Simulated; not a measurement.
# H2BrO (doublet): PBE, r2SCAN, B97M-V over a scan of the distance O1–H3 along a hydrogen transfer, cc-pVDZ

How well do these functionals follow the top wave-function level for H2BrO (doublet) over a scan of the distance O1–H3 along a hydrogen transfer?

Computed with an electronic-structure code, Gaussian basis. Level: cc-pVDZ, all electrons in the functionals.

The runs, in order: PBE, r2SCAN, B97M-V, at 0.892 Å; 0.960 Å; 1.055 Å; 1.150 Å; 1.245 Å; 1.340 Å; 1.435 Å; 1.530 Å; 1.625 Å.

8 further runs of the same task are left out: 1 for a mislabelled method, 2 for a known fault of the program, 5 that didn't finish.

**1. The geometry**

The geometry derives from fragments relaxed apart (PBE0/def2-TZVP) and kept rigid, so it is no stationary point. A hydrogen atom is moved between rigid fragments. No spin-orbit coupling is included. The filled d shell of Br may be among the frozen orbitals whatever the setting's name suggests; the logs give the count.

4 atoms, charge 0, spin multiplicity 2.

Atoms are counted from 1 here; the program's logs count them from 0.

Bond lengths: O1–H2 0.960 Å, O1–H3 0.960 Å. Angles: H2–O1–H3 105.1°.

No dispersion term is added; B97M-V holds VV10 nonlocal correlation.

The geometry shown and the zero of energy belong to the point 0.960 Å. The yardstick, UCCSDT(Q), and other wave-function levels (R restricted, U unrestricted, valence and pair active spaces) come from earlier runs.

**2. PBE, 0.892 Å**

in.yaml

```yaml
crystal:
  periodic: [false, false, false]
  atoms:
    - {symbol: O, position_ang: [-0.949423, -0.231644, 0.000000]}
    - {symbol: H, position_ang: [-1.198732, 0.694932, 0.000000]}
    - {symbol: H, position_ang: [-0.057423, -0.231644, 0.000000]}
    - {symbol: Br, position_ang: [2.205577, -0.231644, 0.000000]}
basis:
  gaussian: {orbitals: cc-pVDZ}
magnetization: {spin_polarized: true, initial_magnetization: 1}
hamiltonian: {xc: {name: PBE}}
output: {orbitals: {seedname: orbitals}}
```

Run with:

```console
dft run in.yaml --threads 1 --pin off --events-out ev --progress --plain --max-ram 2393MiB
```

Output, cut to the lines that bear on the results:

```text
Functional definition: PBE
  name "PBE"
  cite "Perdew, Burke & Ernzerhof, Phys. Rev. Lett. 77, 3865 (1996) doi:10.1103/PhysRevLett.77.3865"
  parent pbe
[...]
611 factors; their error is unknown
[...]
mean field -72110.90381625 eV, -2650.0268367209 hartree, gradient 2.8e-7 eV, S^2 0.750916; 10 other end points of the search recorded, 0 dependent functions left out
reference -72110.90383651 eV, -2650.0268374657 hartree; 23, 22 occupied and 28, 29 virtual orbitals, 611 factors
Total energy: -72110.90383651 eV, -2650.0268374657 hartree
```

Run time: 8.5 s. Hardware: 1 thread of Arm Neoverse V2, shared host.

From the report: ⟨S²⟩ of the determinant 0.751 (pure doublet: 0.75).

**3. PBE, 0.960 Å**

in.yaml

```yaml
crystal:
  periodic: [false, false, false]
  atoms:
    - {symbol: O, position_ang: [-0.966305, -0.231644, 0.000000]}
    - {symbol: H, position_ang: [-1.215614, 0.694932, 0.000000]}
    - {symbol: H, position_ang: [-0.006776, -0.231644, 0.000000]}
    - {symbol: Br, position_ang: [2.188695, -0.231644, 0.000000]}
basis:
  gaussian: {orbitals: cc-pVDZ}
magnetization: {spin_polarized: true, initial_magnetization: 1}
hamiltonian: {xc: {name: PBE}}
output: {orbitals: {seedname: orbitals}}
```

Same command.

Output, cut to the lines that bear on the results:

```text
Functional definition: PBE
  name "PBE"
  cite "Perdew, Burke & Ernzerhof, Phys. Rev. Lett. 77, 3865 (1996) doi:10.1103/PhysRevLett.77.3865"
  parent pbe
[...]
611 factors; their error is unknown
[...]
mean field -72111.14315204 eV, -2650.0356321491 hartree, gradient 6.8e-6 eV, S^2 0.750900; 9 other end points of the search recorded, 0 dependent functions left out
reference -72111.14317226 eV, -2650.0356328922 hartree; 23, 22 occupied and 28, 29 virtual orbitals, 611 factors
Total energy: -72111.14317226 eV, -2650.0356328922 hartree
```

Run time: 8 s. Hardware: 1 thread of Arm Neoverse V2, shared host.

From the report: ⟨S²⟩ of the determinant 0.751 (pure doublet: 0.75).

**4. PBE, 1.055 Å**

in.yaml

```yaml
crystal:
  periodic: [false, false, false]
  atoms:
    - {symbol: O, position_ang: [-0.990173, -0.231644, 0.000000]}
    - {symbol: H, position_ang: [-1.239482, 0.694932, 0.000000]}
    - {symbol: H, position_ang: [0.064827, -0.231644, 0.000000]}
    - {symbol: Br, position_ang: [2.164827, -0.231644, 0.000000]}
basis:
  gaussian: {orbitals: cc-pVDZ}
magnetization: {spin_polarized: true, initial_magnetization: 1}
hamiltonian: {xc: {name: PBE}}
output: {orbitals: {seedname: orbitals}}
```

Launched as before.

Output, cut to the lines that bear on the results:

```text
Functional definition: PBE
  name "PBE"
  cite "Perdew, Burke & Ernzerhof, Phys. Rev. Lett. 77, 3865 (1996) doi:10.1103/PhysRevLett.77.3865"
  parent pbe
[...]
611 factors; their error is unknown
[...]
mean field -72111.11282488 eV, -2650.0345176467 hartree, gradient 7.3e-6 eV, S^2 0.750887; 9 other end points of the search recorded, 0 dependent functions left out
reference -72111.11284501 eV, -2650.0345183863 hartree; 23, 22 occupied and 28, 29 virtual orbitals, 611 factors
Total energy: -72111.11284501 eV, -2650.0345183863 hartree
```

It took 8 s on 1 thread of Arm Neoverse V2, shared host.

From the report: ⟨S²⟩ of the determinant 0.751 (pure doublet: 0.75).

From 0.960 Å: +0.030 eV.

**5. PBE, 1.150 Å**

in.yaml

```yaml
crystal:
  periodic: [false, false, false]
  atoms:
    - {symbol: O, position_ang: [-1.013923, -0.231644, 0.000000]}
    - {symbol: H, position_ang: [-1.263232, 0.694932, 0.000000]}
    - {symbol: H, position_ang: [0.136077, -0.231644, 0.000000]}
    - {symbol: Br, position_ang: [2.141077, -0.231644, 0.000000]}
basis:
  gaussian: {orbitals: cc-pVDZ}
magnetization: {spin_polarized: true, initial_magnetization: 1}
hamiltonian: {xc: {name: PBE}}
output: {orbitals: {seedname: orbitals}}
```

Same command.

Output, cut to the lines that bear on the results:

```text
Functional definition: PBE
  name "PBE"
  cite "Perdew, Burke & Ernzerhof, Phys. Rev. Lett. 77, 3865 (1996) doi:10.1103/PhysRevLett.77.3865"
  parent pbe
[...]
611 factors; their error is unknown
[...]
mean field -72110.88537673 eV, -2650.0261590812 hartree, gradient 2.1e-6 eV, S^2 0.750900; 9 other end points of the search recorded, 0 dependent functions left out
reference -72110.88539674 eV, -2650.0261598165 hartree; 23, 22 occupied and 28, 29 virtual orbitals, 611 factors
Total energy: -72110.88539674 eV, -2650.0261598165 hartree
```

Run time: 7.5 s. Hardware: 1 thread of Arm Neoverse V2, shared host.

From the report: ⟨S²⟩ of the determinant 0.751 (pure doublet: 0.75).

From 0.960 Å: +0.258 eV.

**6. PBE, 1.245 Å**

in.yaml

```yaml
crystal:
  periodic: [false, false, false]
  atoms:
    - {symbol: O, position_ang: [-1.037673, -0.231644, 0.000000]}
    - {symbol: H, position_ang: [-1.286982, 0.694932, 0.000000]}
    - {symbol: H, position_ang: [0.207327, -0.231644, 0.000000]}
    - {symbol: Br, position_ang: [2.117327, -0.231644, 0.000000]}
basis:
  gaussian: {orbitals: cc-pVDZ}
magnetization: {spin_polarized: true, initial_magnetization: 1}
hamiltonian: {xc: {name: PBE}}
output: {orbitals: {seedname: orbitals}}
```

Launched as before.

Output, cut to the lines that bear on the results:

```text
Functional definition: PBE
  name "PBE"
  cite "Perdew, Burke & Ernzerhof, Phys. Rev. Lett. 77, 3865 (1996) doi:10.1103/PhysRevLett.77.3865"
  parent pbe
[...]
611 factors; their error is unknown
[...]
mean field -72110.61751537 eV, -2650.0163153577 hartree, gradient 3.2e-6 eV, S^2 0.750964; 9 other end points of the search recorded, 0 dependent functions left out
reference -72110.61753527 eV, -2650.0163160891 hartree; 23, 22 occupied and 28, 29 virtual orbitals, 611 factors
Total energy: -72110.61753527 eV, -2650.0163160891 hartree
```

It took 8.5 s on 1 thread of Arm Neoverse V2, shared host.

From the report: ⟨S²⟩ of the determinant 0.751 (pure doublet: 0.75).

From 0.960 Å: +0.526 eV.

**7. PBE, 1.340 Å**

in.yaml

```yaml
crystal:
  periodic: [false, false, false]
  atoms:
    - {symbol: O, position_ang: [-1.061423, -0.231644, 0.000000]}
    - {symbol: H, position_ang: [-1.310732, 0.694932, 0.000000]}
    - {symbol: H, position_ang: [0.278577, -0.231644, 0.000000]}
    - {symbol: Br, position_ang: [2.093577, -0.231644, 0.000000]}
basis:
  gaussian: {orbitals: cc-pVDZ}
magnetization: {spin_polarized: true, initial_magnetization: 1}
hamiltonian: {xc: {name: PBE}}
output: {orbitals: {seedname: orbitals}}
```

Same command.

Output, cut to the lines that bear on the results:

```text
Functional definition: PBE
  name "PBE"
  cite "Perdew, Burke & Ernzerhof, Phys. Rev. Lett. 77, 3865 (1996) doi:10.1103/PhysRevLett.77.3865"
  parent pbe
[...]
611 factors; their error is unknown
[...]
mean field -72110.39735805 eV, -2650.0082247255 hartree, gradient 4.6e-6 eV, S^2 0.751109; 9 other end points of the search recorded, 0 dependent functions left out
reference -72110.39737787 eV, -2650.0082254539 hartree; 23, 22 occupied and 28, 29 virtual orbitals, 611 factors
Total energy: -72110.39737787 eV, -2650.0082254539 hartree
```

It took 7.5 s on 1 thread of Arm Neoverse V2, shared host.

From the report: ⟨S²⟩ of the determinant 0.751 (pure doublet: 0.75).

From 0.960 Å: +0.746 eV.

**8. PBE, 1.435 Å**

in.yaml

```yaml
crystal:
  periodic: [false, false, false]
  atoms:
    - {symbol: O, position_ang: [-1.085173, -0.231644, 0.000000]}
    - {symbol: H, position_ang: [-1.334482, 0.694932, 0.000000]}
    - {symbol: H, position_ang: [0.349827, -0.231644, 0.000000]}
    - {symbol: Br, position_ang: [2.069827, -0.231644, 0.000000]}
basis:
  gaussian: {orbitals: cc-pVDZ}
magnetization: {spin_polarized: true, initial_magnetization: 1}
hamiltonian: {xc: {name: PBE}}
output: {orbitals: {seedname: orbitals}}
```

Same command.

Output, cut to the lines that bear on the results:

```text
Functional definition: PBE
  name "PBE"
  cite "Perdew, Burke & Ernzerhof, Phys. Rev. Lett. 77, 3865 (1996) doi:10.1103/PhysRevLett.77.3865"
  parent pbe
[...]
611 factors; their error is unknown
[...]
mean field -72110.26229799 eV, -2650.0032613600 hartree, gradient 3.2e-6 eV, S^2 0.751329; 10 other end points of the search recorded, 0 dependent functions left out
reference -72110.26231777 eV, -2650.0032620868 hartree; 23, 22 occupied and 28, 29 virtual orbitals, 611 factors
Total energy: -72110.26231777 eV, -2650.0032620868 hartree
```

Wall time 8 s (1 thread of Arm Neoverse V2, shared host).

From the report: ⟨S²⟩ of the determinant 0.751 (pure doublet: 0.75).

From 0.960 Å: +0.881 eV.

**9. PBE, 1.530 Å**

in.yaml

```yaml
crystal:
  periodic: [false, false, false]
  atoms:
    - {symbol: O, position_ang: [-1.108923, -0.231644, 0.000000]}
    - {symbol: H, position_ang: [-1.358232, 0.694932, 0.000000]}
    - {symbol: H, position_ang: [0.421077, -0.231644, 0.000000]}
    - {symbol: Br, position_ang: [2.046077, -0.231644, 0.000000]}
basis:
  gaussian: {orbitals: cc-pVDZ}
magnetization: {spin_polarized: true, initial_magnetization: 1}
hamiltonian: {xc: {name: PBE}}
output: {orbitals: {seedname: orbitals}}
```

The command is unchanged.

Output, cut to the lines that bear on the results:

```text
Functional definition: PBE
  name "PBE"
  cite "Perdew, Burke & Ernzerhof, Phys. Rev. Lett. 77, 3865 (1996) doi:10.1103/PhysRevLett.77.3865"
  parent pbe
[...]
611 factors; their error is unknown
[...]
mean field -72110.20536782 eV, -2650.0011692147 hartree, gradient 8.5e-6 eV, S^2 0.751550; 10 other end points of the search recorded, 0 dependent functions left out
reference -72110.20538759 eV, -2650.0011699412 hartree; 23, 22 occupied and 28, 29 virtual orbitals, 611 factors
Total energy: -72110.20538759 eV, -2650.0011699412 hartree
```

Run time: 8 s. Hardware: 1 thread of Arm Neoverse V2, shared host.

From the report: ⟨S²⟩ of the determinant 0.752 (pure doublet: 0.75).

From 0.960 Å: +0.938 eV.

**10. PBE, 1.625 Å**

in.yaml

```yaml
crystal:
  periodic: [false, false, false]
  atoms:
    - {symbol: O, position_ang: [-1.132673, -0.231644, 0.000000]}
    - {symbol: H, position_ang: [-1.381982, 0.694932, 0.000000]}
    - {symbol: H, position_ang: [0.492327, -0.231644, 0.000000]}
    - {symbol: Br, position_ang: [2.022327, -0.231644, 0.000000]}
basis:
  gaussian: {orbitals: cc-pVDZ}
magnetization: {spin_polarized: true, initial_magnetization: 1}
hamiltonian: {xc: {name: PBE}}
output: {orbitals: {seedname: orbitals}}
```

Launched as before.

Output, cut to the lines that bear on the results:

```text
Functional definition: PBE
  name "PBE"
  cite "Perdew, Burke & Ernzerhof, Phys. Rev. Lett. 77, 3865 (1996) doi:10.1103/PhysRevLett.77.3865"
  parent pbe
[...]
611 factors; their error is unknown
[...]
mean field -72110.18000150 eV, -2650.0002370194 hartree, gradient 5.8e-6 eV, S^2 0.751688; 10 other end points of the search recorded, 0 dependent functions left out
reference -72110.18002127 eV, -2650.0002377461 hartree; 23, 22 occupied and 28, 29 virtual orbitals, 611 factors
Total energy: -72110.18002127 eV, -2650.0002377461 hartree
```

Wall time 8 s (1 thread of Arm Neoverse V2, shared host).

From the report: ⟨S²⟩ of the determinant 0.752 (pure doublet: 0.75).

From 0.960 Å: +0.963 eV.

**11. r2SCAN, 0.892 Å**

in.yaml

```yaml
crystal:
  periodic: [false, false, false]
  atoms:
    - {symbol: O, position_ang: [-0.949423, -0.231644, 0.000000]}
    - {symbol: H, position_ang: [-1.198732, 0.694932, 0.000000]}
    - {symbol: H, position_ang: [-0.057423, -0.231644, 0.000000]}
    - {symbol: Br, position_ang: [2.205577, -0.231644, 0.000000]}
basis:
  gaussian: {orbitals: cc-pVDZ}
magnetization: {spin_polarized: true, initial_magnetization: 1}
hamiltonian: {xc: {name: r2SCAN}}
output: {forces: true}
```

Launched as before.

Output:

```text
Functional definition: r2SCAN
  name "r2SCAN"
  cite "Furness, Kaplan, Ning, Perdew & Sun, J. Phys. Chem. Lett. 11, 8208 (2020) doi:10.1021/acs.jpclett.0c02405"
  cite "Furness, Kaplan, Ning, Perdew & Sun, J. Phys. Chem. Lett. 11, 9248 (2020) doi:10.1021/acs.jpclett.0c03077"
  parent r2scan
  parameter k0 = 0.174
  parameter k1 = 0.065
  parameter a1 = 4.9479
  exchange = r2scan_x(k0 = k0, k1 = k1, a1 = a1)
  correlation = r2scan_c
611 factors; their error is unknown
mean field evaluation 1: about -72117.9044 eV, gradient 3.6e1 eV
mean field evaluation 2: about -72098.1725 eV, gradient 7.1e1 eV
mean field evaluation 4: about -72121.0525 eV, gradient 1.3e1 eV
mean field evaluation 8: about -72121.8780 eV, gradient 7.4e0 eV
mean field evaluation 16: about -72122.2398 eV, gradient 8.5e-5 eV
mean field evaluation 32: about -72117.1476 eV, gradient 2.4e1 eV
mean field evaluation 64: about -72122.1101 eV, gradient 7.7e-2 eV
mean field evaluation 96: about -72122.1951 eV, gradient 4.1e-1 eV
mean field evaluation 128: about -72122.2398 eV, gradient 1.1e-8 eV
mean field -72122.23975696 eV, -2650.4434248583 hartree, gradient 1.1e-8 eV, S^2 0.751994; 9 other end points of the search recorded, 0 dependent functions left out
the calculation of the forces begins
reference -72122.23976340 eV, -2650.4434250951 hartree; 23, 22 occupied and 28, 29 virtual orbitals, 611 factors
Total energy: -72122.23976340 eV, -2650.4434250951 hartree
Atom 0 at    -0.949423    -0.231644     0.000000 Å, force    -5.413302    -0.432316     0.000000 eV/Å
Atom 1 at    -1.198732     0.694932     0.000000 Å, force    -0.052168     0.422223     0.000000 eV/Å
Atom 2 at    -0.057423    -0.231644     0.000000 Å, force     5.215736    -0.011084    -0.000000 eV/Å
Atom 3 at     2.205577    -0.231644     0.000000 Å, force     0.249733     0.021177     0.000000 eV/Å
Dipole moment:    -0.017040     0.323649     0.000000 e Å
```

It took 30 s on 1 thread of Arm Neoverse V2, shared host.

From the report: ⟨S²⟩ of the determinant 0.752 (pure doublet: 0.75).

**12. r2SCAN, 0.960 Å**

in.yaml

```yaml
crystal:
  periodic: [false, false, false]
  atoms:
    - {symbol: O, position_ang: [-0.966305, -0.231644, 0.000000]}
    - {symbol: H, position_ang: [-1.215614, 0.694932, 0.000000]}
    - {symbol: H, position_ang: [-0.006776, -0.231644, 0.000000]}
    - {symbol: Br, position_ang: [2.188695, -0.231644, 0.000000]}
basis:
  gaussian: {orbitals: cc-pVDZ}
magnetization: {spin_polarized: true, initial_magnetization: 1}
hamiltonian: {xc: {name: r2SCAN}}
output: {forces: true}
```

Same command.

Output:

```text
Functional definition: r2SCAN
  name "r2SCAN"
  cite "Furness, Kaplan, Ning, Perdew & Sun, J. Phys. Chem. Lett. 11, 8208 (2020) doi:10.1021/acs.jpclett.0c02405"
  cite "Furness, Kaplan, Ning, Perdew & Sun, J. Phys. Chem. Lett. 11, 9248 (2020) doi:10.1021/acs.jpclett.0c03077"
  parent r2scan
  parameter k0 = 0.174
  parameter k1 = 0.065
  parameter a1 = 4.9479
  exchange = r2scan_x(k0 = k0, k1 = k1, a1 = a1)
  correlation = r2scan_c
611 factors; their error is unknown
mean field evaluation 1: about -72118.1119 eV, gradient 3.5e1 eV
mean field evaluation 2: about -72097.1434 eV, gradient 7.3e1 eV
mean field evaluation 4: about -72117.1509 eV, gradient 2.5e1 eV
mean field evaluation 8: about -72122.4550 eV, gradient 4.3e-1 eV
mean field evaluation 16: about -72122.4308 eV, gradient 3.2e-4 eV
mean field evaluation 32: about -72121.8417 eV, gradient 3.4e0 eV
mean field evaluation 64: about -72122.3042 eV, gradient 1.1e-3 eV
mean field evaluation 96: about -72122.2743 eV, gradient 1.2e0 eV
mean field evaluation 128: about -72122.4308 eV, gradient 2.3e-6 eV
mean field -72122.43076641 eV, -2650.4504443261 hartree, gradient 2.3e-6 eV, S^2 0.751920; 10 other end points of the search recorded, 0 dependent functions left out
the calculation of the forces begins
reference -72122.43077284 eV, -2650.4504445625 hartree; 23, 22 occupied and 28, 29 virtual orbitals, 611 factors
Total energy: -72122.43077284 eV, -2650.4504445625 hartree
Atom 0 at    -0.966305    -0.231644     0.000000 Å, force    -1.056465    -0.611980    -0.000000 eV/Å
Atom 1 at    -1.215614     0.694932     0.000000 Å, force     0.011063     0.513274     0.000000 eV/Å
Atom 2 at    -0.006776    -0.231644     0.000000 Å, force     0.811269     0.078890     0.000000 eV/Å
Atom 3 at     2.188695    -0.231644     0.000000 Å, force     0.234133     0.019815    -0.000000 eV/Å
Dipole moment:    -0.042044     0.322721     0.000000 e Å
```

Run time: 27 s. Hardware: 1 thread of Arm Neoverse V2, shared host.

From the report: ⟨S²⟩ of the determinant 0.752 (pure doublet: 0.75).

(Part 1 of 3 ends here.)
